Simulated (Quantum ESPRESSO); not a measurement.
# IrRu (P-6m2) in Quantum ESPRESSO: equation of state

Aim: energy against volume of IrRu in PBE, for its equilibrium volume and stiffness.

Program: Quantum ESPRESSO 7.5. These are calculated values, not measurements. Logs are shortened: lines on timing, memory, paths and dates and some standing lists are left out, and cuts for length are marked.

**1. Starting point**

It takes space group P-6m2 (No. 187, hexagonal). Conventional cell: a = 2.725 Å, b = 2.725 Å, c = 4.331 Å, α = 90.00°, β = 90.00°, γ = 120.00°. Ir (site symmetry -6m2) has 6 Ru at 2.68 Å and 6 Ir at 2.72 Å as nearest neighbours. Ru (site symmetry -6m2) has 6 Ir at 2.68 Å and 6 Ru at 2.72 Å as nearest neighbours.

The cell comes from a database or a generator and needn't be the stable form of this composition.

**2. Single point, PBE, 13.09 Å³/atom**

File pw.in:

```
&CONTROL
  calculation = 'scf'
  prefix = 'pwscf'
  outdir = './tmp'
  pseudo_dir = './pseudo'
  tstress = .true.
  disk_io = 'nowf'
/
&SYSTEM
  ibrav = 0
  nat = 2
  ntyp = 2
  ecutwfc = 60
  ecutrho = 440
  nbnd = 23
  occupations = 'smearing'
  smearing = 'fd'
  degauss = 0.00367493
/
&ELECTRONS
  conv_thr = 4d-10
  electron_maxstep = 120
  mixing_beta = 0.5
/
ATOMIC_SPECIES
Ir   192.2170 Ir_pbe_v1.2.uspp.F.UPF
Ru   101.0700 Ru_ONCV_PBE-1.0.oncvpsp.upf
CELL_PARAMETERS angstrom
   2.6692850454    0.0000000000    0.0000000000
  -1.3346425227    2.3116686592    0.0000000000
   0.0000000000    0.0000000000    4.2422912537
ATOMIC_POSITIONS crystal
Ir     0.0000000000    0.0000000000    0.5000000000
Ru     0.6666666667    0.3333333333    0.0000000000
K_POINTS automatic
11 11 6 0 0 0
```

Potentials or basis: SSSP 1.3 efficiency PBE.

The run is started by

```sh
$ OMP_NUM_THREADS=1 pw.x -in pw.in > pw.out
```

pw.out:

```text
This program is part of the open-source Quantum ESPRESSO suite
     for quantum simulation of materials; please cite
         "P. Giannozzi et al., J. Phys.:Condens. Matter 21 395502 (2009);
         "P. Giannozzi et al., J. Phys.:Condens. Matter 29 465901 (2017);
         "P. Giannozzi et al., J. Chem. Phys. 152 154105 (2020);
     in publications or presentations arising from this work. More details at

     Message from routine setup:
     using ibrav=0 with symmetry is DISCOURAGED, use correct ibrav instead

     G-vector sticks info
     --------------------
     sticks:   dense  smooth     PW     G-vecs:    dense   smooth      PW
     Sum         769     421    127                27461    11175    1901

     Using Slab Decomposition

     bravais-lattice index     =            0
     lattice parameter (alat)  =       5.0442  a.u.
     unit-cell volume          =     176.6516 (a.u.)^3
     number of atoms/cell      =            2
     number of atomic types    =            2
     number of electrons       =        31.00
     number of Kohn-Sham states=           23
     kinetic-energy cutoff     =      60.0000  Ry
     charge density cutoff     =     440.0000  Ry
     scf convergence threshold =      4.0E-10
     mixing beta               =       0.5000
     number of iterations used =            8  plain     mixing
     Exchange-correlation= PBE
                           (   1   4   3   4   0   0   0)

     celldm(1)=   5.044218  celldm(2)=   0.000000  celldm(3)=   0.000000
     celldm(4)=   0.000000  celldm(5)=   0.000000  celldm(6)=   0.000000

     crystal axes: (cart. coord. in units of alat)
               a(1) = (   1.000000   0.000000   0.000000 )
               a(2) = (  -0.500000   0.866025   0.000000 )
               a(3) = (   0.000000   0.000000   1.589299 )

     reciprocal axes: (cart. coord. in units 2 pi/alat)
               b(1) = (  1.000000  0.577350 -0.000000 )
               b(2) = (  0.000000  1.154701  0.000000 )
               b(3) = (  0.000000 -0.000000  0.629208 )

     PseudoPot. # 1 for Ir read from file:
     Ir_pbe_v1.2.uspp.F.UPF
     Pseudo is Ultrasoft + core correction, Zval = 15.0
     Generated by new atomic code, or converted to UPF format
     Using radial grid of  983 points,  7 beta functions with:
                l(1) =   0
                l(2) =   0
                l(3) =   1
                l(4) =   1
                l(5) =   1
                l(6) =   2
                l(7) =   2
     Q(r) pseudized with  8 coefficients,  rinner =    1.400   1.400   1.400
                                                       1.400   1.400

     PseudoPot. # 2 for Ru read from file:
     Ru_ONCV_PBE-1.0.oncvpsp.upf
     Pseudo is Norm-conserving, Zval = 16.0
     Generated using ONCVPSP code by D. R. Hamann
     Using radial grid of 1458 points,  6 beta functions with:
                l(1) =   0
                l(2) =   0
                l(3) =   1
                l(4) =   1
                l(5) =   2
                l(6) =   2

     atomic species   valence    mass     pseudopotential
     Ir               15.00   192.21700     Ir( 1.00)
     Ru               16.00   101.07000     Ru( 1.00)

     12 Sym. Ops. (no inversion) found

   Cartesian axes

     site n.     atom                  positions (alat units)
         1        Ir     tau(   1) = (   0.0000000   0.0000000   0.7946494  )
         2        Ru     tau(   2) = (   0.5000000   0.2886751   0.0000000  )

     number of k points=    64  Fermi-Dirac smearing, width (Ry)=  0.0037
                       cart. coord. in units 2pi/alat
        k(    1) = (   0.0000000   0.0000000   0.0000000), wk =   0.0027548
        k(    2) = (   0.0000000   0.0000000   0.1048681), wk =   0.0055096
        k(    3) = (   0.0000000   0.0000000   0.2097361), wk =   0.0055096
        k(    4) = (   0.0000000   0.0000000  -0.3146042), wk =   0.0027548
        k(    5) = (   0.0000000   0.1049728   0.0000000), wk =   0.0165289
        k(    6) = (   0.0000000   0.1049728   0.1048681), wk =   0.0330579
[... 56 lines left out ...]
        k(   63) = (   0.2727273   0.5773503   0.2097361), wk =   0.0330579
        k(   64) = (   0.2727273   0.5773503  -0.3146042), wk =   0.0165289

     Dense  grid:    27461 G-vectors     FFT dimensions: (  36,  36,  54)

     Smooth grid:    11175 G-vectors     FFT dimensions: (  25,  25,  40)

     Initial potential from superposition of free atoms

     starting charge      30.4994, renormalised to      31.0000

     negative rho (up, down):  3.658E-01 0.000E+00
     Starting wfcs are   22 randomized atomic wfcs +    1 random wfcs

     Self-consistent Calculation

     iteration #  1     ecut=    60.00 Ry     beta= 0.50
     Davidson diagonalization with overlap
     ethr =  1.00E-02,  avg # of iterations =  4.1

     negative rho (up, down):  3.046E-01 0.000E+00

     total energy              =    -368.92701706 Ry
     estimated scf accuracy    <       2.63039909 Ry

     iteration #  2     ecut=    60.00 Ry     beta= 0.50
     Davidson diagonalization with overlap
     ethr =  8.49E-03,  avg # of iterations =  2.2

     negative rho (up, down):  3.179E-01 0.000E+00

     total energy              =    -369.15041960 Ry
     estimated scf accuracy    <      12.68672249 Ry

     iteration #  3     ecut=    60.00 Ry     beta= 0.50
     Davidson diagonalization with overlap
     ethr =  8.49E-03,  avg # of iterations =  2.0

     negative rho (up, down):  3.163E-01 0.000E+00

     total energy              =    -370.29200460 Ry
     estimated scf accuracy    <       0.09521793 Ry

     iteration #  4     ecut=    60.00 Ry     beta= 0.50
     Davidson diagonalization with overlap
     ethr =  3.07E-04,  avg # of iterations =  4.3

     negative rho (up, down):  3.140E-01 0.000E+00

     total energy              =    -370.31093100 Ry
     estimated scf accuracy    <       0.07867588 Ry

     iteration #  5     ecut=    60.00 Ry     beta= 0.50
     Davidson diagonalization with overlap
     ethr =  2.54E-04,  avg # of iterations =  1.0

     negative rho (up, down):  3.137E-01 0.000E+00

     total energy              =    -370.31819345 Ry
     estimated scf accuracy    <       0.00032971 Ry

     iteration #  6     ecut=    60.00 Ry     beta= 0.50
     Davidson diagonalization with overlap
     ethr =  1.06E-06,  avg # of iterations =  6.4

     negative rho (up, down):  3.133E-01 0.000E+00

     total energy              =    -370.31815846 Ry
     estimated scf accuracy    <       0.00116205 Ry

     iteration #  7     ecut=    60.00 Ry     beta= 0.50
     Davidson diagonalization with overlap
     ethr =  1.06E-06,  avg # of iterations =  1.6

     negative rho (up, down):  3.134E-01 0.000E+00

     total energy              =    -370.31829188 Ry
     estimated scf accuracy    <       0.00002032 Ry

     iteration #  8     ecut=    60.00 Ry     beta= 0.50
     Davidson diagonalization with overlap
     ethr =  6.55E-08,  avg # of iterations =  1.0

     negative rho (up, down):  3.135E-01 0.000E+00

     total energy              =    -370.31828880 Ry
     estimated scf accuracy    <       0.00002098 Ry

     iteration #  9     ecut=    60.00 Ry     beta= 0.50
     Davidson diagonalization with overlap
     ethr =  6.55E-08,  avg # of iterations =  1.0

     negative rho (up, down):  3.135E-01 0.000E+00

     total energy              =    -370.31829047 Ry
     estimated scf accuracy    <       0.00000020 Ry

     iteration # 10     ecut=    60.00 Ry     beta= 0.50
     Davidson diagonalization with overlap
     ethr =  6.42E-10,  avg # of iterations =  2.0

     negative rho (up, down):  3.135E-01 0.000E+00

     total energy              =    -370.31829050 Ry
     estimated scf accuracy    <       0.00000027 Ry

     iteration # 11     ecut=    60.00 Ry     beta= 0.50
     Davidson diagonalization with overlap
     ethr =  6.42E-10,  avg # of iterations =  1.0

     negative rho (up, down):  3.135E-01 0.000E+00

     total energy              =    -370.31829052 Ry
     estimated scf accuracy    <          3.1E-09 Ry

     iteration # 12     ecut=    60.00 Ry     beta= 0.50
     Davidson diagonalization with overlap
     ethr =  9.87E-12,  avg # of iterations =  2.0

     negative rho (up, down):  3.135E-01 0.000E+00

     End of self-consistent calculation

          k = 0.0000 0.0000 0.0000 (  1387 PWs)   bands (ev):

   -46.9970 -23.6605 -23.1940 -23.1940 -17.0482 -16.5147 -16.5147  15.8590
    18.7837  22.4742  22.4742  22.9588  23.8013  23.8013  24.1191  24.1191
    26.5997  27.0995  27.0995  35.8648  36.8933  40.5572  43.1842

          k = 0.0000 0.0000 0.1049 (  1400 PWs)   bands (ev):

   -46.9972 -23.6496 -23.1938 -23.1938 -17.0677 -16.5151 -16.5151  16.1413
    18.9233  22.3493  22.3493  22.7882  23.5083  23.5083  24.6172  24.6172
    25.5589  27.1099  27.1099  36.8641  37.3071  40.0486  43.1700

          k = 0.0000 0.0000 0.2097 (  1400 PWs)   bands (ev):

   -46.9978 -23.6277 -23.1934 -23.1934 -17.1068 -16.5160 -16.5160  16.8096
    19.2967  22.2028  22.2028  22.3949  23.1224  23.1224  23.7036  25.4865
    25.4865  26.9450  26.9450  36.8816  39.7388  40.1612  41.9499

          k = 0.0000 0.0000-0.3146 (  1412 PWs)   bands (ev):

   -46.9981 -23.6167 -23.1932 -23.1932 -17.1264 -16.5164 -16.5164  17.2206
    19.6055  22.0876  22.1680  22.1680  22.7940  22.9388  22.9388  26.2322
    26.2322  26.4979  26.4979  36.8821  39.9562  40.4841  44.0155

          k = 0.0000 0.1050 0.0000 (  1389 PWs)   bands (ev):

   -46.9871 -23.6498 -23.2532 -23.2082 -17.0432 -16.5848 -16.5307  16.2043
    19.0316  22.0462  22.7612  23.2486  23.6961  23.7179  23.9121  24.0522
    25.0839  27.2295  29.1432  35.8187  36.8927  41.1854  43.5779

          k = 0.0000 0.1050 0.1049 (  1387 PWs)   bands (ev):

   -46.9874 -23.6399 -23.2533 -23.2080 -17.0609 -16.5846 -16.5312  16.4793
    19.1763  22.0205  22.6042  22.8843  23.1259  23.6723  24.3717  24.5379
    24.8799  27.2068  28.4283  36.8645  37.3025  40.6730  43.5877

          k = 0.0000 0.1050 0.2097 (  1389 PWs)   bands (ev):

   -46.9879 -23.6200 -23.2535 -23.2075 -17.0960 -16.5844 -16.5322  17.1399
    19.5572  21.9336  22.3404  22.4477  22.4692  23.3085  23.7858  25.4173
    25.5415  26.9681  27.4618  36.8818  40.0777  40.3426  42.4355

          k = 0.0000 0.1050-0.3146 (  1392 PWs)   bands (ev):

   -46.9881 -23.6099 -23.2537 -23.2073 -17.1136 -16.5844 -16.5327  17.5596
    19.8670  21.5776  22.0973  22.3247  22.4207  23.1213  23.2573  26.2083
    26.4451  26.4561  26.6389  36.8826  40.4847  40.8472  44.1529

          k = 0.0000 0.2099 0.0000 (  1393 PWs)   bands (ev):

   -46.9605 -23.6208 -23.4102 -23.2461 -17.0298 -16.7705 -16.5735  17.1358
    19.5761  21.4841  22.3759  23.1455  23.4399  23.5878  24.1904  24.3040
    24.7675  27.4934  31.5990  35.6477  36.8910  42.0673  43.8435

          k = 0.0000 0.2099 0.1049 (  1379 PWs)   bands (ev):

   -46.9607 -23.6137 -23.4109 -23.2458 -17.0426 -16.7686 -16.5742  17.3714
    19.7302  21.5003  22.0741  22.8235  23.1517  23.9330  23.9525  24.8043
    24.8660  27.3977  30.3260  36.8648  37.2868  41.8683  43.4864

          k = 0.0000 0.2099 0.2097 (  1383 PWs)   bands (ev):

   -46.9611 -23.5993 -23.4127 -23.2452 -17.0675 -16.7657 -16.5756  17.9611
    20.1026  21.2101  21.8026  22.2405  23.0603  23.6010  23.7928  25.4076
    25.7753  27.0103  28.5377  36.8816  39.8091  41.6588  43.2712

          k = 0.0000 0.2099-0.3146 (  1376 PWs)   bands (ev):

   -46.9613 -23.5918 -23.4138 -23.2449 -17.0797 -16.7646 -16.5762  18.3807
    20.2306  21.0086  21.5926  22.1986  23.1184  23.2205  23.5737  26.2270
    26.3384  27.0121  27.0450  36.8825  41.3670  41.5116  43.5344
[... 267 lines left out ...]
   -46.8637 -23.7834 -23.5627 -23.5155 -17.2084 -16.9803 -16.9438  19.5768
    20.2084  20.7859  21.2758  22.0118  23.1282  24.1597  26.1255  27.4384
    27.5193  30.4679  33.5366  35.2693  36.8838  37.9115  39.6975

          k = 0.2727 0.4724 0.1049 (  1384 PWs)   bands (ev):

   -46.8637 -23.7855 -23.5634 -23.5181 -17.2046 -16.9755 -16.9428  19.6430
    20.2757  20.7686  21.0433  22.3080  23.0409  24.1151  26.1459  26.7538
    27.7076  30.7259  33.7802  35.5876  36.8202  36.9412  40.4468

          k = 0.2727 0.4724 0.2097 (  1389 PWs)   bands (ev):

   -46.8636 -23.7898 -23.5645 -23.5236 -17.1971 -16.9654 -16.9410  19.7593
    20.0710  20.9064  21.3618  22.1312  23.0819  24.0841  25.2296  26.7495
    27.8474  31.2469  33.3694  35.7368  36.8983  37.5355  39.8538

          k = 0.2727 0.4724-0.3146 (  1386 PWs)   bands (ev):

   -46.8635 -23.7919 -23.5649 -23.5264 -17.1935 -16.9596 -16.9407  19.8464
    19.8854  21.0933  21.5489  22.1707  22.9607  24.1503  24.4348  27.3756
    27.5510  31.8614  32.3956  36.2276  36.9146  39.0088  39.0435

          k = 0.2727 0.5774 0.0000 (  1388 PWs)   bands (ev):

   -46.8571 -23.7656 -23.6273 -23.5084 -17.1868 -17.0204 -16.9768  19.4474
    20.3424  20.7949  21.5890  22.0461  22.9128  24.4328  26.7003  27.1723
    27.3885  31.4248  32.5969  34.2106  36.8848  39.4846  40.9804

          k = 0.2727 0.5774 0.1049 (  1381 PWs)   bands (ev):

   -46.8571 -23.7675 -23.6282 -23.5117 -17.1832 -17.0193 -16.9705  19.5899
    20.4229  20.7328  21.2755  22.1832  22.9892  24.3944  26.6146  26.7659
    27.2883  31.7699  32.9499  34.8249  36.8831  38.5045  39.3810

          k = 0.2727 0.5774 0.2097 (  1386 PWs)   bands (ev):

   -46.8569 -23.7714 -23.6299 -23.5185 -17.1767 -17.0164 -16.9578  19.8208
    20.4670  20.8057  21.0012  22.2652  23.0455  24.3529  25.2937  26.9148
    27.3615  32.7597  33.5037  36.1222  36.7291  36.9221  38.2762

          k = 0.2727 0.5774-0.3146 (  1380 PWs)   bands (ev):

   -46.8569 -23.7734 -23.6306 -23.5219 -17.1738 -17.0145 -16.9516  20.0366
    20.0997  21.0125  21.2121  22.1995  23.0118  24.3104  24.6876  27.0410
    27.3024  33.7404  33.8843  35.1120  36.8960  37.6067  37.8092

     the Fermi energy is    26.4267 ev

!    total energy              =    -370.31829053 Ry
     estimated scf accuracy    <          8.7E-11 Ry
     smearing contrib. (-TS)   =      -0.00074926 Ry
     internal energy E=F+TS    =    -370.31754127 Ry

     The total energy is F=E-TS. E is the sum of the following terms:
     one-electron contribution =     -31.06479504 Ry
     hartree contribution      =      42.89819128 Ry
     xc contribution           =     -70.43972514 Ry
     ewald contribution        =    -311.71121237 Ry

     convergence has been achieved in  12 iterations

     Computing stress (Cartesian axis) and pressure

     negative rho (up, down):  3.135E-01 0.000E+00
          total   stress  (Ry/bohr**3)                   (kbar)     P=      304.10
   0.00207518  -0.00000000  -0.00000000          305.27       -0.00       -0.00
  -0.00000000   0.00207518   0.00000000           -0.00      305.27        0.00
  -0.00000000   0.00000000   0.00205134           -0.00        0.00      301.76

=------------------------------------------------------------------------------=
   JOB DONE.
=------------------------------------------------------------------------------=
```

It took 34 s on 1 thread of Arm Neoverse V1, shared host; peak memory 0.18 GiB.

What came out:

| Item | Value |
| --- | --- |
| Free energy | -5038.4370 eV |
| Pressure | 30.4 GPa |
| Band gap on the k mesh | none (metal or under the smearing width) |

**3. Single point, PBE, 13.37 Å³/atom**

pw.in: that of step 2 with these lines changed.

```diff
@@ -28,5 +28,5 @@
 CELL_PARAMETERS angstrom
-   2.6692850454    0.0000000000    0.0000000000
-  -1.3346425227    2.3116686592    0.0000000000
-   0.0000000000    0.0000000000    4.2422912537
+   2.6880834467    0.0000000000    0.0000000000
+  -1.3440417234    2.3279485524    0.0000000000
+   0.0000000000    0.0000000000    4.2721675286
 ATOMIC_POSITIONS crystal
```

Potentials or basis: SSSP 1.3 efficiency PBE.

The run is started by

```sh
$ OMP_NUM_THREADS=1 pw.x -in pw.in > pw.out
```

It took 34 s on 1 thread of Arm Neoverse V1, shared host; peak memory 0.18 GiB.

It converged, with:

```
Free energy            : -5038.5277 eV
Pressure               : 20.8 GPa
Band gap on the k mesh : none (metal or under the smearing width)
```

**4. Single point, PBE, 13.65 Å³/atom**

pw.in: that of step 3 with these lines changed.

```diff
@@ -28,5 +28,5 @@
 CELL_PARAMETERS angstrom
-   2.6880834467    0.0000000000    0.0000000000
-  -1.3440417234    2.3279485524    0.0000000000
-   0.0000000000    0.0000000000    4.2721675286
+   2.7066225391    0.0000000000    0.0000000000
+  -1.3533112696    2.3440038773    0.0000000000
+   0.0000000000    0.0000000000    4.3016316840
 ATOMIC_POSITIONS crystal
```

The run is started by

```sh
$ OMP_NUM_THREADS=1 pw.x -in pw.in > pw.out
```

Run time: 38 s. Hardware: 1 thread of Arm Neoverse V1, shared host; peak memory 0.18 GiB.

The run converged. Its results:

```
Free energy            : -5038.5870 eV
Pressure               : 12.3 GPa
Band gap on the k mesh : none (metal or under the smearing width)
```

**5. Single point, PBE, 13.92 Å³/atom**

pw.in: that of step 4 with these lines changed.

```diff
@@ -28,5 +28,5 @@
 CELL_PARAMETERS angstrom
-   2.7066225391    0.0000000000    0.0000000000
-  -1.3533112696    2.3440038773    0.0000000000
-   0.0000000000    0.0000000000    4.3016316840
+   2.7249110840    0.0000000000    0.0000000000
+  -1.3624555420    2.3598422218    0.0000000000
+   0.0000000000    0.0000000000    4.3306976446
 ATOMIC_POSITIONS crystal
```

The run is started by

```sh
$ OMP_NUM_THREADS=1 pw.x -in pw.in > pw.out
```

Wall time 40 s (1 thread of Arm Neoverse V1, shared host); peak memory 0.19 GiB.

Results (log left out):

* Free energy: -5038.6184 eV
* Pressure: 4.8 GPa
* Band gap on the k mesh: none (metal or under the smearing width)

**6. Single point, PBE, 14.20 Å³/atom**

pw.in: that of step 5 with these lines changed.

```diff
@@ -28,5 +28,5 @@
 CELL_PARAMETERS angstrom
-   2.7249110840    0.0000000000    0.0000000000
-  -1.3624555420    2.3598422218    0.0000000000
-   0.0000000000    0.0000000000    4.3306976446
+   2.7429573787    0.0000000000    0.0000000000
+  -1.3714786893    2.3754707714    0.0000000000
+   0.0000000000    0.0000000000    4.3593785973
 ATOMIC_POSITIONS crystal
```

Potentials or basis: SSSP 1.3 efficiency PBE.

The run is started by

```sh
$ OMP_NUM_THREADS=1 pw.x -in pw.in > pw.out
```

It took 40 s on 1 thread of Arm Neoverse V1, shared host; peak memory 0.19 GiB.

Results (log left out):

- Free energy: -5038.6249 eV
- Pressure: -1.9 GPa
- Band gap on the k mesh: none (metal or under the smearing width)

**7. Single point, PBE, 14.48 Å³/atom**

pw.in: that of step 6 with these lines changed.

```diff
@@ -28,5 +28,5 @@
 CELL_PARAMETERS angstrom
-   2.7429573787    0.0000000000    0.0000000000
-  -1.3714786893    2.3754707714    0.0000000000
-   0.0000000000    0.0000000000    4.3593785973
+   2.7607692893    0.0000000000    0.0000000000
+  -1.3803846447    2.3908963385    0.0000000000
+   0.0000000000    0.0000000000    4.3876870437
 ATOMIC_POSITIONS crystal
```

The run is started by

```sh
$ OMP_NUM_THREADS=1 pw.x -in pw.in > pw.out
```

Wall time 40 s (1 thread of Arm Neoverse V1, shared host); peak memory 0.2 GiB.

It converged, with:

* Free energy: -5038.6094 eV
* Pressure: -7.9 GPa
* Band gap on the k mesh: none (metal or under the smearing width)

**8. Single point, PBE, 14.76 Å³/atom**

pw.in: that of step 7 with these lines changed.

```diff
@@ -28,5 +28,5 @@
 CELL_PARAMETERS angstrom
-   2.7607692893    0.0000000000    0.0000000000
-  -1.3803846447    2.3908963385    0.0000000000
-   0.0000000000    0.0000000000    4.3876870437
+   2.7783542812    0.0000000000    0.0000000000
+  -1.3891771406    2.4061253882    0.0000000000
+   0.0000000000    0.0000000000    4.4156348485
 ATOMIC_POSITIONS crystal
```

The run is started by

```sh
$ OMP_NUM_THREADS=1 pw.x -in pw.in > pw.out
```

Wall time 40 s (1 thread of Arm Neoverse V1, shared host); peak memory 0.2 GiB.

Results (log left out):

```yaml
Free_energy: -5038.5742 eV
Pressure: -13.2 GPa
Band_gap_on_the_k_mesh: none (metal or under the smearing width)
```

[end of part 1 of 2]
